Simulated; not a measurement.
# Au, Au65 defect cell: relaxing cell and atoms and single point

The task, for Au, Au65 defect cell: 3 runs in a chain (relaxing cell and atoms and single point).

Program: an electronic-structure code. Level of theory: DFT PBE, scalar-relativistic, plane waves, PAW. These are calculated values, not measurements.

**What was measured.**

From “Mechanisms for carbon adsorption on Au(110)-(2*1): A work function analysis”, 2018, arxiv:1805.06931, for a bulk crystal of Au at 298 K: lattice constant a 4.078 Å.

The runs below are set against these values where they give the same quantity.

**1. The starting structure**

Symmetry: Fm-3m, No. 225, cubic system. Conventional cell: a = 4.158 Å, b = 4.158 Å, c = 4.158 Å, α = 90.00°, β = 90.00°, γ = 90.00°. Au (site symmetry m-3m) has 12 Au at 2.94 Å in its first shell of neighbours.

Structure file:

```cif
data_structure
_symmetry_space_group_name_H-M 'P 1'
_symmetry_Int_Tables_number 1
_cell_length_a 2.9401
_cell_length_b 2.9401
_cell_length_c 2.9401
_cell_angle_alpha 60.000
_cell_angle_beta 60.000
_cell_angle_gamma 60.000
_cell_volume 17.97
loop_
_atom_site_label
_atom_site_type_symbol
_atom_site_fract_x
_atom_site_fract_y
_atom_site_fract_z
_atom_site_occupancy
Au1 Au 0.00000 0.00000 0.00000 1
```

**2. Relaxing cell and atoms: Au, no spin**

input.yaml reads:

```yaml
crystal:
  lattice:
    - [0.0, 2.079, 2.079]
    - [2.079, 0.0, 2.079]
    - [2.079, 2.079, 0.0]
  atoms:
    - { symbol: Au, position: [0.0, 0.0, 0.0] }
scf:
  occupations: { method: methfessel_paxton, width: 0.1 }
output:
  forces: true
  stress: true
  eigenvalues: true
hamiltonian:
  xc: pbe
kpoints:
  mp_grid: { grid: [20, 20, 20] }
relax:
  f_tol: 0.005
  adjacent_minimum: "off"
  cell: { stress_tol: 0.02 }
```

Started as:

```bash
$ dft run input.yaml --threads 8 --pin off --max-ram 24576MiB --backend cpu --events-out ev --progress --plain --runs-dir out
```

Log (excerpt; [...] marks lines left out):

```text
Warning: RAYON_NUM_THREADS=8 ignored (pool sized by the plan → 8); use --threads N
[...]
Pseudopotentials: kind: paw
Pseudopotential: Au, paw, valence charge 19, recommended cutoff 420 eV (normal), Au.paw
Functional definition: PBE
[...]
Crystal: 1 atoms, lattice volume = 17.972 Å³
Basis set: ecut = 420 eV, 339 PW (Γ), exchange–correlation on 40×40×40 points (8 copies of the dense FFT grid, shifted against one another)
Bands: 14, of which v1, the nominal top of the filled ones, is band 10 counted from 1 (9 counted from 0)
Symmetry: 48 space group operations
Space group: Fm-3m (ITA 225), of the structure as read, at distance tolerance 2.6e-5 Å
k-points: 256 of 8000
[...]
SCF iter   1: F=—  HF=-13149.328302 eV  |F-HF|=—  |Δ(HF+E_count)|=         —  Δρ=1.45e-3  dr2=6.02e-5  ethr=1.77e-3  ⟨swp⟩=4.8  Hψ=18022  notcnv=0
[...]
relax step   1: F+E_penalty+E_count = -13149.32878095 eV  Δ(F+E_penalty+E_count) = +0.000e0 eV  max|allowed force component| = 0.000e0 eV/Å  Δτ_max = 0.0000 Å  P = +0.004 GPa  Ω = 17.972 Å³  (4 SCF iters, dr2 threshold 1.00e-7 eV, accepted)
[...]
relax step   2: F+E_penalty+E_count = -13149.32878095 eV  Δ(F+E_penalty+E_count) = -2.377e-9 eV  max|allowed force component| = 0.000e0 eV/Å  Δτ_max = 0.0000 Å  P = +0.004 GPa  Ω = 17.972 Å³  stress off target by 4.49e-3 GPa  SCF on the basis re-selected at this cell (its energy is not [...]
SCF converged after 4 iterations
Stability not checked: this state was not tested for a lower state beside it, because cold or Methfessel-Paxton smearing, or corrected tetrahedra, fill the levels in a way that the test cannot read (fill_not_monotonic; see scf.lower_state_search)
Free energy (F): -13149.328781 eV
[...]
E sigma→0 (E₀):  -13149.328753 eV
Entropy (-TS):   -0.000113 eV (-0.113 meV/atom)
Fermi energy:    19.170523 eV
[...]
--- Forces (eV/Å), atoms counted from 1 ---
  atom   1  Au    -0.00000000     0.00000000     0.00000000
[...]
--- Stress (GPa, compression-positive) ---
        0.004491       0.000000      -0.000000
       -0.000000       0.004491       0.000000
       -0.000000       0.000000       0.004491
  P = ⅓ Tr σ = 0.0045 GPa (0.045 kbar)
--- Band table (eV; the first three rows and the last of 256) ---
  k-point 0: bands = ["-86.0464", "-37.4135", "-37.4135", "-37.4135", "9.8920", "14.7974", "14.7974", "14.7974", "16.1813", "16.1813", "33.7431", "37.4403", "37.4403", "37.4403"]
[...]
--- Relaxed structure (1 steps of the walk, 1 accepted, 1 SCFs on fresh bases) ---
  F+E_penalty+E_count = -13149.32878095 eV   max|allowed force component| = 0.000e0 eV/Å   (the final SCF, on the basis selected at the relaxed cell)
  cell:  # Å, volume = 17.9719 Å³
    - [0.0, 2.079, 2.079]
    - [2.079, 0.0, 2.079]
    - [2.079, 2.079, 0.0]
  atoms:
    - { symbol: Au, position: [0.0, 0.0, 0.0] }
```

It took 0.57 s on 8 threads of AMD EPYC 9R45 (Zen 5), shared host; peak memory 0.42 GiB.

The steps of the relaxation:

| step | E - E(step 1) (eV/cell) | largest force component (eV/Å) | pressure (GPa) | volume (Å³) |
| --- | --- | --- | --- | --- |
| 1 | 0.0000 | 0.0000 | 0.00 | 17.97 |
| 2 | 0.0000 | 0.0000 | 0.00 | 17.97 |

Step 1 is the start. Step 2 repeats the geometry before it on a plane-wave basis chosen anew for that cell, so its energy need not be comparable with the rows above.

Lengths and angles in the start's conventional setting:

|  | before | after | change |
| --- | --- | --- | --- |
| a (Å) | 4.158 | 4.158 | 0.0 % |
| b (Å) | 4.158 | 4.158 | 0.0 % |
| c (Å) | 4.158 | 4.158 | 0.0 % |
| volume (Å³/atom) | 17.97 | 17.97 | 0.0 % |
| shortest distance (Å) | 2.940 | 2.940 | 0.0 % |
| space group (0.01 Å) | Fm-3m | Fm-3m | same |

The run keeps the 48 symmetry operations of the start, so it could not have lowered the symmetry.

**3. Single point**

It takes the final geometry of step 2: a supercell is built.

input.yaml reads:

```yaml
crystal:
  lattice:
    - [0.0, 8.316, 8.316]
    - [8.316, 0.0, 8.316]
    - [8.316, 8.316, 0.0]
  atoms:
    - { symbol: Au, position: [0.0, 0.0, 0.0] }
    - { symbol: Au, position: [0.0, 0.0, 0.25] }
    - { symbol: Au, position: [0.0, 0.0, 0.5] }
    - { symbol: Au, position: [0.0, 0.0, 0.75] }
    - { symbol: Au, position: [0.0, 0.25, 0.0] }
    - { symbol: Au, position: [0.0, 0.25, 0.25] }
    - { symbol: Au, position: [0.0, 0.25, 0.5] }
    - { symbol: Au, position: [0.0, 0.25, 0.75] }
    - { symbol: Au, position: [0.0, 0.5, 0.0] }
    - { symbol: Au, position: [0.0, 0.5, 0.25] }
    - { symbol: Au, position: [0.0, 0.5, 0.5] }
    - { symbol: Au, position: [0.0, 0.5, 0.75] }
    - { symbol: Au, position: [0.0, 0.75, 0.0] }
    - { symbol: Au, position: [0.0, 0.75, 0.25] }
    - { symbol: Au, position: [0.0, 0.75, 0.5] }
    - { symbol: Au, position: [0.0, 0.75, 0.75] }
    - { symbol: Au, position: [0.25, 0.0, 0.0] }
    - { symbol: Au, position: [0.25, 0.0, 0.25] }
    - { symbol: Au, position: [0.25, 0.0, 0.5] }
    - { symbol: Au, position: [0.25, 0.0, 0.75] }
    - { symbol: Au, position: [0.25, 0.25, 0.0] }
    - { symbol: Au, position: [0.25, 0.25, 0.25] }
    - { symbol: Au, position: [0.25, 0.25, 0.5] }
    - { symbol: Au, position: [0.25, 0.25, 0.75] }
    - { symbol: Au, position: [0.25, 0.5, 0.0] }
    - { symbol: Au, position: [0.25, 0.5, 0.25] }
    - { symbol: Au, position: [0.25, 0.5, 0.5] }
    - { symbol: Au, position: [0.25, 0.5, 0.75] }
    - { symbol: Au, position: [0.25, 0.75, 0.0] }
    - { symbol: Au, position: [0.25, 0.75, 0.25] }
    - { symbol: Au, position: [0.25, 0.75, 0.5] }
    - { symbol: Au, position: [0.25, 0.75, 0.75] }
    - { symbol: Au, position: [0.5, 0.0, 0.0] }
    - { symbol: Au, position: [0.5, 0.0, 0.25] }
    - { symbol: Au, position: [0.5, 0.0, 0.5] }
    - { symbol: Au, position: [0.5, 0.0, 0.75] }
    - { symbol: Au, position: [0.5, 0.25, 0.0] }
    - { symbol: Au, position: [0.5, 0.25, 0.25] }
    - { symbol: Au, position: [0.5, 0.25, 0.5] }
    - { symbol: Au, position: [0.5, 0.25, 0.75] }
    - { symbol: Au, position: [0.5, 0.5, 0.0] }
    - { symbol: Au, position: [0.5, 0.5, 0.25] }
    - { symbol: Au, position: [0.5, 0.5, 0.5] }
    - { symbol: Au, position: [0.5, 0.5, 0.75] }
    - { symbol: Au, position: [0.5, 0.75, 0.0] }
    - { symbol: Au, position: [0.5, 0.75, 0.25] }
    - { symbol: Au, position: [0.5, 0.75, 0.5] }
    - { symbol: Au, position: [0.5, 0.75, 0.75] }
    - { symbol: Au, position: [0.75, 0.0, 0.0] }
    - { symbol: Au, position: [0.75, 0.0, 0.25] }
    - { symbol: Au, position: [0.75, 0.0, 0.5] }
    - { symbol: Au, position: [0.75, 0.0, 0.75] }
    - { symbol: Au, position: [0.75, 0.25, 0.0] }
    - { symbol: Au, position: [0.75, 0.25, 0.25] }
    - { symbol: Au, position: [0.75, 0.25, 0.5] }
    - { symbol: Au, position: [0.75, 0.25, 0.75] }
    - { symbol: Au, position: [0.75, 0.5, 0.0] }
    - { symbol: Au, position: [0.75, 0.5, 0.25] }
    - { symbol: Au, position: [0.75, 0.5, 0.5] }
    - { symbol: Au, position: [0.75, 0.5, 0.75] }
    - { symbol: Au, position: [0.75, 0.75, 0.0] }
    - { symbol: Au, position: [0.75, 0.75, 0.25] }
    - { symbol: Au, position: [0.75, 0.75, 0.5] }
    - { symbol: Au, position: [0.75, 0.75, 0.75] }
scf:
  occupations: { method: methfessel_paxton, width: 0.1 }
output:
  forces: true
  stress: true
  eigenvalues: true
hamiltonian:
  xc: pbe
kpoints:
  mp_grid: { grid: [4, 4, 4] }
```

Started as:

```bash
$ dft run input.yaml --threads 8 --pin off --max-ram 24576MiB --backend cpu --events-out ev --progress --plain --runs-dir out
```

Log (excerpt; [...] marks lines left out):

```text
Warning: RAYON_NUM_THREADS=8 ignored (pool sized by the plan → 8); use --threads N
[...]
[... 3 set-up lines as earlier in the session ...]
[...]
Crystal: 64 atoms, lattice volume = 1150.200 Å³
Basis set: ecut = 420 eV, 22419 PW (Γ), exchange–correlation on 160×160×160 points (8 copies of the dense FFT grid, shifted against one another)
Bands: 730, of which v1, the nominal top of the filled ones, is band 608 counted from 1 (607 counted from 0)
Symmetry: 3072 space group operations
Space group: Fm-3m (ITA 225), of the structure as read, at distance tolerance 1.0e-4 Å
k-points: 8 of 64
[...]
SCF iter   1: F=—  HF=-841556.956734 eV  |F-HF|=—  |Δ(HF+E_count)|=         —  Δρ=1.42e-3  dr2=3.23e-3  ethr=1.77e-3  ⟨swp⟩=5.2  Hψ=19644  notcnv=0  defer=253
[...]
Free energy (F): -841556.982976 eV
[...]
E sigma→0 (E₀):  -841556.981746 eV
Entropy (-TS):   -0.004921 eV (-0.077 meV/atom)
Fermi energy:    19.164121 eV
[...]
--- Forces (eV/Å), atoms counted from 1 ---
  atom   1  Au     0.00000000     0.00000000    -0.00000000
  atom   2  Au     0.00000000     0.00000000     0.00000000
  atom   3  Au     0.00000000     0.00000000    -0.00000000
  atom   4  Au     0.00000000    -0.00000000    -0.00000000
  atom   5  Au     0.00000000     0.00000000     0.00000000
  atom   6  Au     0.00000000     0.00000000    -0.00000000
  atom   7  Au    -0.00000000     0.00000000     0.00000000
  atom   8  Au    -0.00000000     0.00000000     0.00000000
[...]
--- Stress (GPa, compression-positive) ---
       -0.011606      -0.000000      -0.000000
        0.000000      -0.011606      -0.000000
       -0.000000      -0.000000      -0.011606
  P = ⅓ Tr σ = -0.0116 GPa (-0.116 kbar)
--- Band table (eV; the first three rows and the last of 8) ---
[...]
```

Run time: 22 s. Hardware: 8 threads of AMD EPYC 9R45 (Zen 5), shared host; peak memory 16 GiB.

(Part 1 of 2 ends here.)
